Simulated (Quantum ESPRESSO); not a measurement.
The system is Si.

```xyz
2
Lattice="0.0000 2.7219 2.7219 2.7219 0.0000 2.7219 2.7219 2.7219 0.0000" Properties=species:S:1:pos:R:3 pbc="T T T"
Si    2.7219    2.7219    2.7219
Si    4.0828    4.0828    4.0828
```

Program: Quantum ESPRESSO 7.5. Hardware: 1 thread of Arm Neoverse V2 (shared host).

Q: Order these runs on this cell by their wall time, lowest first.
A. potentials or basis PseudoDojo 0.5 SR PBE standard; k mesh 6 × 6 × 6; cutoff (eV) 490; k mesh of the self-consistent run 8 × 8 × 8; mesh quality not flagged
B. potentials or basis SG15 PBE 1.2; k mesh 4 × 4 × 4; cutoff (eV) 327; k mesh of the self-consistent run 8 × 8 × 8; mesh quality coarse
C. potentials or basis PseudoDojo 0.4.1 SR PBE standard; k mesh 12 × 12 × 12; cutoff (eV) 490; k mesh of the self-consistent run 12 × 12 × 12; mesh quality not flagged

A: B (3.7 s), A (9.8 s), C (22 s).

Caveats: some runs use coarse meshes.
